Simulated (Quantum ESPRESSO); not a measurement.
AgB2:

```
CELL_PARAMETERS angstrom
3.00000 0.00000 0.00000
-1.50000 2.59808 0.00000
0.00000 0.00000 3.24000
ATOMIC_POSITIONS crystal
Ag 0.00000 0.00000 0.00000
B 0.66667 0.33333 0.50000
B 0.33333 0.66667 0.50000
```

```yaml
Program: Quantum ESPRESSO 7.5
Task: single point
Functional: PBE
Potentials_or_basis: SSSP 1.3 efficiency PBE
Cutoff: 816 eV
Density_cutoff: 5987 eV
k_mesh: 10 × 10 × 8
Occupations: fermi-dirac, width 0.05 eV
Spin: no spin polarisation
```

On this cell: pressure 53.9 GPa; largest force under 0.003 eV/Å; band gap on the k mesh none (metal or under the smearing width).

The same run follows on a disturbed copy (atoms moved at random, drawn with an rms of 0.05 Å):

```
Ag B
1.0
     3.00000    0.00000    0.00000
    -1.50000    2.59808    0.00000
     0.00000    0.00000    3.24000
Ag B
1 2
Direct
  0.03604 0.03052 0.99187
  0.65631 0.32991 0.49486
  0.31545 0.66017 0.50955
```

Q: What changes?

A: The energy (extrapolated to zero smearing) moves by +14.3 meV/atom; pressure 55.0 GPa; largest force 0.739 eV/Å; band gap on the k mesh none (metal or under the smearing width).

Forces on the atoms (eV/Å):
```
Ag  -0.231 -0.235  0.632
B    0.231  0.128  0.100
B    0.000  0.107 -0.732
```

Stress tensor (GPa, compression positive):
```
43.29  1.31 -0.58
 1.31 42.40 -0.66
-0.58 -0.66 79.26
```

Caveats: the pressure on the cell as given is tens of GPa (some runs).

Run times: of two timed runs behind this (PBE single point; inputs of 3 atoms), the shorter took 24 s of wall time and the longer 2.2 min, on one thread of Arm Neoverse V1. Launch command of the longer: `OMP_NUM_THREADS=1 pw.x -in pw.in > pw.out`. The hosts were shared with other jobs, which can slow a run.
